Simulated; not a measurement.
# La3In and its elements: formation energy from the elements in Python

Is La3In stable against its elements? Aim: a formation energy from the elements, for La3In and its elements, run from a script.

The COD entry's cell or inner coordinates are ideal or old and differ from later refinements, so a difference from it is no clean test against experiment.

Computed with an electronic-structure code, driven from Python. Level of theory: DFT PBEsol, plane waves, PAW.

**Measured values to compare with.**

“In situ and real-time monitoring of structure formation during non-reactive sputter deposition of lanthanum and reactive sputter deposition of lanthanum nitride”, 2018, pmc:6068614 quotes, for a bulk crystal of La: lattice constant a 3.772 Å.

How close the calculation comes is told below.

## Step 1: The structure

La3In Pm-3m: Symmetry: Pm-3m, No. 221, cubic system. Conventional cell: a = 5.110 Å, b = 5.110 Å, c = 5.110 Å, α = 90.00°, β = 90.00°, γ = 90.00°. La (site symmetry 4/mmm) is surrounded by 8 La at 3.61 Å and 4 In at 3.61 Å. In (site symmetry m-3m) is surrounded by 12 La at 3.61 Å.

La P6_3/mmc: It takes space group P6_3/mmc (No. 194, hexagonal). Conventional cell: a = 3.770 Å, b = 3.770 Å, c = 12.159 Å, α = 90.00°, β = 90.00°, γ = 120.00°. La (site symmetry -3m) is surrounded by 12 La at 3.74 to 3.77 Å. La (site symmetry -6m2) has 12 La at 3.74 to 3.77 Å as nearest neighbours.

In I4/mmm: The structure is tetragonal, space group I4/mmm (No. 139). Conventional cell: a = 3.251 Å, b = 3.251 Å, c = 4.947 Å, α = 90.00°, β = 90.00°, γ = 90.00°. In (site symmetry 4/mmm) is surrounded by 12 In at 3.25 to 3.38 Å.

No structure file is read: the coordinates are typed or built in the script.

## Step 2: The code

formation_la3in.py

```python
from collections import Counter
import warnings

import dft as az
import numpy as np

CUTOFF_EV = 460
K_SPACING = 0.27
SMEARING = "fermi_dirac"
WIDTH_EV = 0.05

PHASES = {
    "La3In": (
        [(5.11, 0.0, 0.0), (0.0, 5.11, 0.0), (0.0, 0.0, 5.11)],
        [
            ("La", (0.0, 0.5, 0.5)),
            ("La", (0.5, 0.0, 0.5)),
            ("La", (0.5, 0.5, 0.0)),
            ("In", (0.0, 0.0, 0.0)),
        ],
    ),
    "La": (
        [(3.77, 0.0, 0.0), (-1.885, 3.264916, 0.0), (0.0, 0.0, 12.159)],
        [
            ("La", (0.0, 0.0, 0.0)),
            ("La", (0.0, 0.0, 0.5)),
            ("La", (1 / 3, 2 / 3, 0.75)),
            ("La", (2 / 3, 1 / 3, 0.25)),
        ],
    ),
    "In": (
        [(-1.62547, 1.62547, 2.4737), (1.62547, -1.62547, 2.4737), (1.62547, 1.62547, -2.4737)],
        [
            ("In", (0.0, 0.0, 0.0)),
        ],
    ),
}


def build(vectors, sites):
    crystal = az.Crystal(lattice=az.Lattice.of(vectors))
    for symbol, position in sites:
        crystal = crystal.atom(symbol, position)
    return crystal


def run_phase(name, crystal):
    calc = (
        crystal.calculation()
        .functional(az.Functional.PBESOL)
        .basis(CUTOFF_EV)
        .kpoints(spacing=K_SPACING)
        .occupations(SMEARING, width=WIDTH_EV)
        .stress()
    )
    calc = calc.relax(force_tolerance=0.01, cell=True)
    return calc.run()


def counts(outcome):
    return Counter(site.symbol for site in outcome.lattice.sites)

def formation_energy(outcome, mu):
    n = counts(outcome)
    return (outcome.report["energy_sigma0_ev"] - sum(k * mu[element] for element, k in n.items())) / sum(n.values())


def volume_per_atom(outcome):
    return abs(np.linalg.det(outcome.lattice.cell_ang)) / len(outcome.lattice.sites)

warnings.simplefilter("ignore", az.DeckWarning)

phases = {name: build(*cell) for name, cell in PHASES.items()}

done = {name: run_phase(name, crystal) for name, crystal in phases.items()}

references = {"La": "La", "In": "In"}
mu = {element: done[name].report["energy_sigma0_ev"] / len(done[name].lattice.sites) for element, name in references.items()}

target = done["La3In"]
heat = formation_energy(target, mu)
n = counts(target)
print("cell content:", dict(n), " volume", round(volume_per_atom(target), 3), "A^3/atom")
print("formation energy", round(heat, 4), "eV/atom,", round(heat * sum(n.values()), 4), "eV per cell")
print("bound against the elements" if heat < 0 else "unbound against the elements")
```

## Step 3: The calls as engine input

The engine receives this input (first run):

```yaml
crystal:
  lattice:
    - [5.11, 0.0, 0.0]
    - [0.0, 5.11, 0.0]
    - [0.0, 0.0, 5.11]
  atoms:
    - { symbol: La, position: [0.0, 0.5, 0.5] }
    - { symbol: La, position: [0.5, 0.0, 0.5] }
    - { symbol: La, position: [0.5, 0.5, 0.0] }
    - { symbol: In, position: [0.0, 0.0, 0.0] }
basis:
  ecutwfc: 460.0
kpoints:
  mp_grid:
    kspacing: 0.27
hamiltonian:
  xc: pbesol
scf:
  occupations:
    method: fermi_dirac
    width: 0.05
relax:
  f_tol: 0.01
  cell: {}
output:
  stress: true
```

## Step 4: Running it

Started as:

```sh
$ python formation_la3in.py
```

What it wrote:

```text
cell content: {<Element.LA: 'La'>: 3, <Element.IN: 'In'>: 1}  volume 30.704 A^3/atom
formation energy -0.3221 eV/atom, -1.2882 eV per cell
bound against the elements
```

Run time: 57 s. Hardware: 1 thread of Arm Neoverse V2, shared host; peak memory 0.52 GiB.

## Step 5: Inputs of later runs

The engine's inputs for the other runs:

Run 2, against run 1:

```diff
@@ -3,3 +3,3 @@
-    - [5.11, 0.0, 0.0]
-    - [0.0, 5.11, 0.0]
-    - [0.0, 0.0, 5.11]
+    - [3.77, 0.0, 0.0]
+    - [-1.885, 3.264916, 0.0]
+    - [0.0, 0.0, 12.159]
@@ -7,4 +7,4 @@
-    - { symbol: La, position: [0.0, 0.5, 0.5] }
-    - { symbol: La, position: [0.5, 0.0, 0.5] }
-    - { symbol: La, position: [0.5, 0.5, 0.0] }
-    - { symbol: In, position: [0.0, 0.0, 0.0] }
+    - { symbol: La, position: [0.0, 0.0, 0.0] }
+    - { symbol: La, position: [0.0, 0.0, 0.5] }
+    - { symbol: La, position: [0.3333333333333333, 0.6666666666666666, 0.75] }
+    - { symbol: La, position: [0.6666666666666666, 0.3333333333333333, 0.25] }
```

Run 3, against run 1:

```diff
@@ -3,3 +3,3 @@
-    - [5.11, 0.0, 0.0]
-    - [0.0, 5.11, 0.0]
-    - [0.0, 0.0, 5.11]
+    - [-1.62547, 1.62547, 2.4737]
+    - [1.62547, -1.62547, 2.4737]
+    - [1.62547, 1.62547, -2.4737]
@@ -7,3 +6,0 @@
-    - { symbol: La, position: [0.0, 0.5, 0.5] }
-    - { symbol: La, position: [0.5, 0.0, 0.5] }
-    - { symbol: La, position: [0.5, 0.5, 0.0] }
```

Lines on the test bed's own set-up are left out of the output.

## Step 6: The engine's runs

From the records of these 3 runs:

```csv
run,system,space group at the end,energy (eV/atom),from the elements (meV/atom),final volume (Å³/atom),pressure (GPa),SCF cycles in all,CPU time (s)
1,La3In (4 atoms),Pm-3m,-6002.6353,-322.1,30.70,-0.02,20,11
2,La (4 atoms),P6_3/mmc,-6161.2817,0.0,33.90,0.00,25,27
3,In (1 atom),I4/mmm,-5525.4079,0.0,25.53,-0.01,46,17
```

Energies are extrapolated to zero smearing width, as in the script. Totals carry meaning only in balanced differences at one level of theory.

## Step 7: How the relaxation of run 2 went

The steps of the relaxation:

```csv
step,energy from step 1 (eV/cell),largest force component (eV/Å),pressure (GPa),volume (Å³)
1,0.0000,0.0000,-2.36,149.66
2,-0.0986,0.0000,-0.78,139.82
3,-0.1092,0.0000,0.05,135.36
4,-0.1093,0.0000,0.00,135.61
5,-0.1089,0.0000,0.00,135.61
```

Step 1 is the start. Step 5 repeats the geometry before it on a plane-wave basis chosen anew for that cell, so its energy need not be comparable with the rows above.

|  | before | after | change |
| --- | --- | --- | --- |
| a (Å) | 3.770 | 3.649 | -3.2 % |
| b (Å) | 3.770 | 3.649 | -3.2 % |
| c (Å) | 12.159 | 11.760 | -3.3 % |
| volume (Å³/atom) | 37.42 | 33.90 | -9.4 % |
| shortest distance (Å) | 3.739 | 3.617 | -3.3 % |
| space group (0.01 Å) | P6_3/mmc | P6_3/mmc | same |

Forces and stress were held to the start's 24 operations: a distortion of lower symmetry was not tested.

## Step 8: Path of the relaxation of run 3

Relaxation path:

| step | energy from step 1 (eV/cell) | largest force component (eV/Å) | pressure (GPa) | volume (Å³) |
| --- | --- | --- | --- | --- |
| 1 | 0.0000 | 0.0000 | -0.93 | 26.14 |
| 2 | -0.0020 | 0.0000 | -0.11 | 25.62 |
| 3 | -0.0027 | 0.0000 | 0.11 | 25.48 |
| 4 | -0.0007 | 0.0000 | 1.23 | 24.90 |
| 5 | -0.0032 | 0.0000 | 0.18 | 25.44 |
| 6 | 0.0005 | 0.0000 | -1.39 | 26.39 |
| 7 | -0.0036 | 0.0000 | 0.00 | 25.53 |
| 8 | -0.0035 | 0.0000 | 0.00 | 25.53 |
| 9 | -0.0036 | 0.0000 | 0.00 | 25.53 |
| 10 | -0.0036 | 0.0000 | -0.01 | 25.53 |

Step 1 is the start. Step 10 repeats the geometry before it on a plane-wave basis chosen anew for that cell, so its energy need not be comparable with the rows above. Steps 4, 6, 8 were tried and not accepted.

Lengths and angles in the start's conventional setting:

|  | before | after | change |
| --- | --- | --- | --- |
| a (Å) | 3.251 | 3.262 | +0.3 % |
| b (Å) | 3.251 | 3.262 | +0.3 % |
| c (Å) | 4.947 | 4.800 | -3.0 % |
| volume (Å³/atom) | 26.14 | 25.53 | -2.3 % |
| shortest distance (Å) | 3.251 | 3.262 | +0.3 % |
| space group (0.01 Å) | I4/mmm | I4/mmm | same |

The run keeps the 16 symmetry operations of the start, so it could not have lowered the symmetry.

## Step 9: What came out

| quantity | value |
| --- | --- |
| runs compared | 3 |
| energy of La3In (run 1) from the elements | -322 meV/atom |

La3In lies 322 meV/atom below its elements, which says nothing yet of competing compounds. Against the measured lattice constant a of La, 3.772 Å (quoted in “In situ and real-time monitoring of structure formation during non-reactive sputter deposition of lanthanum and reactive sputter deposition of lanthanum nitride”, 2018, pmc:6068614), the calculated 3.649 Å is off by -3.3 %. That is the cell relaxed with PBEsol, without thermal expansion or zero-point motion. In run 2, the volume shrank by 9.4 % over 3 moves, and the space group stayed P6_3/mmc. In run 3, the volume shrank by 2.3 % over 5 moves, and the space group stayed I4/mmm. For the metals among these cells the mesh is coarse, so their volumes and pressures are rough. Of the deposited cell: the entry's cell lengths or inner coordinates differ somewhat from later room-temperature determinations. The compound is the structure given, not necessarily its lowest; energies are at zero temperature, with no correction for gases. A semilocal functional's error on such energies is often 0.05 to 0.1 eV an atom, and 0.1 to 0.3 eV against gases such as O2 or F2.
